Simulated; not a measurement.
# F on a Ta(111) slab cut from the Im-3m phase: a line through a two-coordinate scan

How does the energy of F on a Ta(111) slab cut from the Im-3m phase (6 atoms of substrate and one adsorbate in a 1 × 1 cell) vary with height of F7 above the plane of Ta6, at position of F7 along the long diagonal of the hexagonal surface cell, from above Ta6 = 1.77 Å?

Program: an electronic-structure code. Level of theory: DFT LDA, scalar-relativistic, plane waves, PAW. These are calculated values, not measurements.

24 further runs of the same task are left out: 1 that didn't finish, 23 set aside as unsound or not needed. Runs told in other sessions of the task aren't counted.

## (1) The structure to begin with

The structure is monoclinic, space group Cm (No. 8). Conventional cell: a = 7.968 Å, b = 4.600 Å, c = 21.402 Å, α = 90.00°, β = 90.00°, γ = 90.00°. Ta (site symmetry m) is surrounded by 4 Ta at 2.76 to 2.82 Å. Ta (site symmetry m) is surrounded by 7 Ta at 2.64 to 2.82 Å. Ta (site symmetry m) is surrounded by 7 Ta at 2.52 to 2.82 Å. Ta (site symmetry m) is surrounded by 13 Ta at 2.76 to 3.22 Å. Ta (site symmetry m) has 1 F at 2.30 Å in its first shell of neighbours. Ta (site symmetry m) has 1 F at 2.20 Å and 1 Ta at 2.52 Å in its first shell of neighbours. F (site symmetry m) has 2 Ta at 2.20 to 2.30 Å in its first shell of neighbours.

As a file:

```xyz
7
Lattice="4.6002 0.0000 0.0000 -2.3001 3.9839 0.0000 0.0000 0.0000 21.4018" Properties=species:S:1:pos:R:3 pbc="T T T"
Ta    2.3001    1.3280    4.0000
Ta    0.0000    2.6559    4.9390
Ta    0.0000    0.0000    5.8780
Ta    2.3001    1.3280    6.7582
Ta    0.0000    2.6559    7.5839
Ta    0.0000    0.0000    8.4018
F     1.5334   -0.8853    9.7018
```

This is the geometry of the first run shown, built on a cell relaxed beforehand with the same method.

## (2) Plan of the line

Atoms count from 1 in the order of the input.

F is moved along a line over the surface and along the normal, above a rigid substrate.

First coordinate, position of F7 along the long diagonal of the hexagonal surface cell, from above Ta6: 9 values from 0.00 to 7.08 Å, periodic. Second coordinate, height of F7 above the plane of Ta6: 8 values from 0.17 to 4.03 Å.

Nothing else is relaxed. Points are written as (first, second).

## (3) Grid point (1.77 Å, 1.30 Å)

A dipole layer in the vacuum cancels the field that periodic copies would set up if the slab's two faces differ.

input.yaml

```yaml
crystal:
  lattice:
    - [4.6002247516, 0.0, 0.0]
    - [-2.3001123758, 3.983911498, 0.0]
    - [0.0, 0.0, 21.4017722141]
  atoms:
    - { symbol: Ta, position: [0.6666666667, 0.3333333333, 0.1869004099] }
    - { symbol: Ta, position: [0.3333333333, 0.6666666667, 0.2307760729] }
    - { symbol: Ta, position: [0.0, 0.0, 0.274651736] }
    - { symbol: Ta, position: [0.6666666667, 0.3333333333, 0.3157775353] }
    - { symbol: Ta, position: [0.3333333333, 0.6666666667, 0.3543568624] }
    - { symbol: Ta, position: [0.0, 0.0, 0.3925736677] }
    - { symbol: F, position: [0.2222222222, -0.2222222222, 0.453316301], spin: 1.0 }
basis:
  ecutwfc: 420
kpoints:
  mp_grid: { grid: [6, 6, 1] }
hamiltonian:
  xc: lda
  pseudopotentials: { kind: paw, paw: { folder: soft_1 } }
scf:
  occupations: { method: gaussian, width: 0.1 }
output:
  forces: true
  eigenvalues: true
  populations: true
magnetization:
  spin_polarized: true
efield:
  axis: 3
  dipole_correction: true
  ramp_width: 0.04
```

The run is started by

```
dft run input.yaml --threads 2 --pin off --max-ram 6144MiB --backend cpu --events-out ev --progress --plain --runs-dir out
```

Log (excerpt; [...] marks lines left out):

```text
Warning: <dir> the record states the generating functional pbe (its physics header spells it `PBE`), which answers neither for hamiltonian.xc's functional nor for the lda family's — results may be inconsistent (PPs are generated against a specific XC)
[...]
Warning: RAYON_NUM_THREADS=2 ignored (pool sized by the plan → 2); use --threads N
[...]
Pseudopotentials: kind: paw
Pseudopotential: Ta, paw, valence charge 13, recommended cutoff 420 eV (normal), <dir>
Pseudopotential: F, paw, valence charge 7, recommended cutoff 420 eV (normal), <dir>
Functional definition: SPW92
[...]
Crystal: 7 atoms, lattice volume = 392.228 Å³
Basis set: ecut = 420 eV, 7721 PW (Γ)
Bands: 52, of which v1, the nominal top of the filled ones, is band 43 counted from 1 (42 counted from 0)
Symmetry: 2 space group operations
k-points: 13 of 36 (time reversal used)
[...]
Starting moments: Σ|m| = 1 μB on 1 of 7 sites
[...]
SCF iter   1: F=—  HF=-58893.880457 eV  |F-HF|=—  |Δ(HF+E_count)|=         —  Δρ=2.97e-2 (↑2.38e-2 ↓2.97e-2)  dr2=5.22e1  dr2_m=1.02e0  M=0.033 μB ∫|m|=0.167 μB  β_m=0.31  ethr=3.10e-3  p=-0.000 e·Å  D=-5.50e-7 V/Å  ΔV_dip=0.00 eV  dr2_dipole=2.63e0  V_vac-E_F(+/−)=7.67/7.67 eV  ⟨swp⟩=9.8 [...]
spin=Collinear: LDOS preconditioning applied to the charge; magnetization (m = ρ↑ − ρ↓) channel mixes plain (no charge-response kernel on spin).
[...]
density mixer auto → msr1: a metal under ldos (density of states about μ 1.57 of a free-electron gas's, 68 screened modes)
[...]
SCF iter  16: F=-58887.923729 eV  HF=-58887.923729 eV  |F-HF|=1.89e-10  |Δ(HF+E_count)|=   1.53e-9  Δρ=1.43e-7 (↑1.21e-7 ↓1.43e-7)  dr2=4.16e-10  dr2_m=3.10e-11  M=0.000 μB ∫|m|=0.000 μB  ethr=1.15e-12  p=-0.131 e·Å  D=-6.04e-2 V/Å  ΔV_dip=1.29 eV  dr2_dipole=1.16e-12  [...]
WARN: the starting moments were not kept: the SCF closed with an absolute magnetisation of 5.7e-5 μB, where they sum to 1 μB in size (1 site). That is at most 0.1 of that sum. Measured as dr2_m measures the in/out step, that magnetisation stands 2.2e-10 eV from none, at or under the [...]
SCF converged after 16 iterations
Magnetization: 0.0001 μB (42.5000 up, 42.5000 down)
Absolute magnetization: 0.0001 μB (∫|ρ↑−ρ↓|, with the PAW one-centre terms)
Spin contamination: 0.0000 ħ² per cell (⟨S²⟩ above its minimum at these occupations)
[...]
Free energy (F): -58887.923729 eV
[...]
E sigma→0 (E₀):  -58887.899768 eV
Entropy (-TS):   -0.047922 eV (-6.846 meV/atom)
Fermi energy:    2.154414 eV
Dipole field:    D = -0.060414 V/Å  (p = -0.130953 e·Å, saw-weighted, corrected)
Work function:   Φ+ = 5.0438 eV   Φ− = 3.7508 eV
Levels:          The Fermi level and band energies are counted from a zero that moves with the ramp; work functions are not
[...]
--- Forces (eV/Å), atoms counted from 1 ---
  atom   1  Ta     0.05902852    -0.03408013     2.04440109
  atom   2  Ta    -0.00946948     0.00546721    -0.66230929
  atom   3  Ta    -0.07373090     0.04256856    -2.34485775
  atom   4  Ta    -0.11144028     0.06434007    -0.48778026
  atom   5  Ta    -0.29356790     0.16949151     1.59177897
  atom   6  Ta     1.09053623    -0.62962139     1.24985844
  atom   7  F     -0.66135847     0.38183549    -1.39032998
[...]
--- Band table (eV; the first three rows and the last of 26) ---
[...]
--- Löwdin populations: 7 sites ---
  site symbol       q [e]    m [muB]
     0     Ta     12.9466     0.0000
     1     Ta     13.0850     0.0000
     2     Ta     12.8477    -0.0000
     3     Ta     12.8113     0.0000
     4     Ta     12.7977     0.0000
     5     Ta     12.6109     0.0000
     6      F      7.4890     0.0000
  spilling = 0.004845 (of n_electrons = 85.000000)
```

Run time: 88 s. Hardware: 2 threads of Arm Neoverse N1, shared host; peak memory 0.74 GiB.

This gives work function 5.04 eV (top face), 3.75 eV (bottom face); dipole along +c -0.131 e·Å per cell.

## (4) Grid point (1.77 Å, 1.87 Å)

Edit input.yaml of step 3 so:

```diff
@@ -12,3 +12,3 @@
     - { symbol: Ta, position: [0.0, 0.0, 0.3925736677] }
-    - { symbol: F, position: [0.2222222222, -0.2222222222, 0.453316301], spin: 1.0 }
+    - { symbol: F, position: [0.2222222222, -0.2222222222, 0.4799496094], spin: 1.0 }
 basis:
```

The run is started by

```
dft run input.yaml --threads 2 --pin off --max-ram 6144MiB --backend cpu --events-out ev --progress --plain --runs-dir out
```

Log (excerpt; [...] marks lines left out):

```text
[...]
WARN: the starting moments were not kept: the SCF closed with an absolute magnetisation of 7.3e-5 μB, where they sum to 1 μB in size (1 site). That is at most 0.1 of that sum. Measured as dr2_m measures the in/out step, that magnetisation stands 3.2e-10 eV from none, at or under the [...]
SCF converged after 16 iterations
Magnetization: 0.0001 μB (42.5000 up, 42.5000 down)
Absolute magnetization: 0.0001 μB (∫|ρ↑−ρ↓|, with the PAW one-centre terms)
Spin contamination: 0.0000 ħ² per cell (⟨S²⟩ above its minimum at these occupations)
[...]
Free energy (F): -58886.514619 eV
[...]
E sigma→0 (E₀):  -58886.490552 eV
Entropy (-TS):   -0.048135 eV (-6.876 meV/atom)
Fermi energy:    1.129338 eV
Dipole field:    D = -0.184860 V/Å  (p = -0.400700 e·Å, saw-weighted, corrected)
Work function:   Φ+ = 7.7184 eV   Φ− = 3.7621 eV
Levels:          The Fermi level and band energies are counted from a zero that moves with the ramp; work functions are not
[...]
--- Forces (eV/Å), atoms counted from 1 ---
  atom   1  Ta     0.01248027    -0.00720549     2.18591643
  atom   2  Ta    -0.01811702     0.01045987    -0.62033679
  atom   3  Ta    -0.02129830     0.01229658    -2.41927923
  atom   4  Ta    -0.14293261     0.08252218    -0.25589516
  atom   5  Ta    -0.31073638     0.17940373     1.39392669
  atom   6  Ta     1.31354959    -0.75837821     2.76218372
  atom   7  F     -0.83294695     0.48090215    -3.04571710
[...]
--- Band table (eV; the first three rows and the last of 26) ---
[...]
--- Löwdin populations: 7 sites ---
  site symbol       q [e]    m [muB]
     0     Ta     12.9486     0.0000
     1     Ta     13.0714     0.0000
     2     Ta     12.8535    -0.0000
     3     Ta     12.7916     0.0000
     4     Ta     12.8140     0.0000
     5     Ta     12.5547     0.0000
     6      F      7.5391     0.0000
  spilling = 0.005024 (of n_electrons = 85.000000)
```

It took 87 s on 2 threads of Arm Neoverse N1, shared host; peak memory 0.74 GiB.

This gives work function 7.72 eV (top face), 3.76 eV (bottom face); dipole along +c -0.401 e·Å per cell.

## (5) The run at (1.77 Å, 2.43 Å)

Edit input.yaml of step 4 so:

```diff
@@ -12,3 +12,3 @@
     - { symbol: Ta, position: [0.0, 0.0, 0.3925736677] }
-    - { symbol: F, position: [0.2222222222, -0.2222222222, 0.4799496094], spin: 1.0 }
+    - { symbol: F, position: [0.2222222222, -0.2222222222, 0.5061156668], spin: 1.0 }
 basis:
```

The run is started by

```
dft run input.yaml --threads 2 --pin off --max-ram 6144MiB --backend cpu --events-out ev --progress --plain --runs-dir out
```

Log (excerpt; [...] marks lines left out):

```text
[...]
WARN: the starting moments were not kept: the SCF closed with an absolute magnetisation of 3.8e-5 μB, where they sum to 1 μB in size (1 site). That is at most 0.1 of that sum. Measured as dr2_m measures the in/out step, that magnetisation stands 7.4e-11 eV from none, at or under the [...]
SCF converged after 16 iterations
Magnetization: 0.0000 μB (42.5000 up, 42.5000 down)
Absolute magnetization: 0.0000 μB (∫|ρ↑−ρ↓|, with the PAW one-centre terms)
Spin contamination: 0.0000 ħ² per cell (⟨S²⟩ above its minimum at these occupations)
[...]
Free energy (F): -58884.833999 eV
[...]
E sigma→0 (E₀):  -58884.810297 eV
Entropy (-TS):   -0.047405 eV (-6.772 meV/atom)
Fermi energy:    0.387040 eV
Dipole field:    D = -0.275318 V/Å  (p = -0.596777 e·Å, saw-weighted, corrected)
Work function:   Φ+ = 9.6541 eV   Φ− = 3.7617 eV
Levels:          The Fermi level and band energies are counted from a zero that moves with the ramp; work functions are not
[...]
--- Forces (eV/Å), atoms counted from 1 ---
  atom   1  Ta     0.00020954    -0.00012098     2.21864440
  atom   2  Ta    -0.01646030     0.00950336    -0.54178945
  atom   3  Ta    -0.00204267     0.00117934    -2.40393062
  atom   4  Ta    -0.09634721     0.05562609    -0.15501043
  atom   5  Ta    -0.18023277     0.10405744     0.84047178
  atom   6  Ta     0.79312969    -0.45791364     2.78057738
  atom   7  F     -0.49827073     0.28767674    -2.73958293
[...]
--- Band table (eV; the first three rows and the last of 26) ---
[...]
--- Löwdin populations: 7 sites ---
  site symbol       q [e]    m [muB]
     0     Ta     12.9503     0.0000
     1     Ta     13.0609     0.0000
     2     Ta     12.8525    -0.0000
     3     Ta     12.7904    -0.0000
     4     Ta     12.8553     0.0000
     5     Ta     12.5868     0.0000
     6      F      7.4791     0.0000
  spilling = 0.004997 (of n_electrons = 85.000000)
```

Wall time 90 s (2 threads of Arm Neoverse N1, shared host); peak memory 0.74 GiB.

This gives work function 9.65 eV (top face), 3.76 eV (bottom face); dipole along +c -0.597 e·Å per cell.

## (6) The run at (1.77 Å, 2.83 Å)

Edit input.yaml of step 5 so:

```diff
@@ -12,3 +12,3 @@
     - { symbol: Ta, position: [0.0, 0.0, 0.3925736677] }
-    - { symbol: F, position: [0.2222222222, -0.2222222222, 0.5061156668], spin: 1.0 }
+    - { symbol: F, position: [0.2222222222, -0.2222222222, 0.5248057078], spin: 1.0 }
 basis:
```

The run is started by

```
dft run input.yaml --threads 2 --pin off --max-ram 6144MiB --backend cpu --events-out ev --progress --plain --runs-dir out
```

Log (excerpt; [...] marks lines left out):

```text
Warning: <dir> the record states the generating functional pbe (its physics header spells it `PBE`), which answers neither for hamiltonian.xc's functional nor for the lda family's — results may be inconsistent (PPs are generated against a specific XC)
[...]
Warning: RAYON_NUM_THREADS=2 ignored (pool sized by the plan → 2); use --threads N
[...]
Pseudopotentials: kind: paw
Pseudopotential: Ta, paw, valence charge 13, recommended cutoff 420 eV (normal), <dir>
Pseudopotential: F, paw, valence charge 7, recommended cutoff 420 eV (normal), <dir>
Functional definition: SPW92
[...]
Crystal: 7 atoms, lattice volume = 392.228 Å³
Basis set: ecut = 420 eV, 7721 PW (Γ)
Bands: 52, of which v1, the nominal top of the filled ones, is band 43 counted from 1 (42 counted from 0)
Symmetry: 2 space group operations
k-points: 13 of 36 (time reversal used)
[...]
Starting moments: Σ|m| = 1 μB on 1 of 7 sites
[...]
Entropy (-TS):   -0.063450 eV (-9.064 meV/atom)
Fermi energy:    0.303392 eV
Dipole field:    D = -0.288578 V/Å  (p = -0.625519 e·Å, saw-weighted, corrected)
Work function:   Φ+ = 9.9228 eV   Φ− = 3.7467 eV
Levels:          The Fermi level and band energies are counted from a zero that moves with the ramp; work functions are not
[...]
--- Forces (eV/Å), atoms counted from 1 ---
  atom   1  Ta    -0.00363123     0.00209649     2.20998869
  atom   2  Ta    -0.01162362     0.00671090    -0.44357790
  atom   3  Ta    -0.00021544     0.00012438    -2.30795804
  atom   4  Ta    -0.06095292     0.03519118    -0.09062663
  atom   5  Ta    -0.07740203     0.04468808     0.33054351
  atom   6  Ta     0.42085449    -0.24298045     2.09251444
  atom   7  F     -0.26704508     0.15417855    -1.79115251
[...]
--- Band table (eV; the first three rows and the last of 26) ---
[...]
--- Löwdin populations: 7 sites ---
  site symbol       q [e]    m [muB]
     0     Ta     12.9556     0.0328
     1     Ta     13.0482     0.0116
     2     Ta     12.8480     0.0028
     3     Ta     12.7900     0.0023
     4     Ta     12.8903    -0.0096
     5     Ta     12.6645    -0.0199
     6      F      7.3996     0.3673
  spilling = 0.004750 (of n_electrons = 85.000000)
```

Wall time 2.4 min (2 threads of Arm Neoverse N1, shared host); peak memory 0.73 GiB.

Read from this run: work function 9.92 eV (top face), 3.75 eV (bottom face); dipole along +c -0.626 e·Å per cell.

(Part 1 of 2 ends here.)
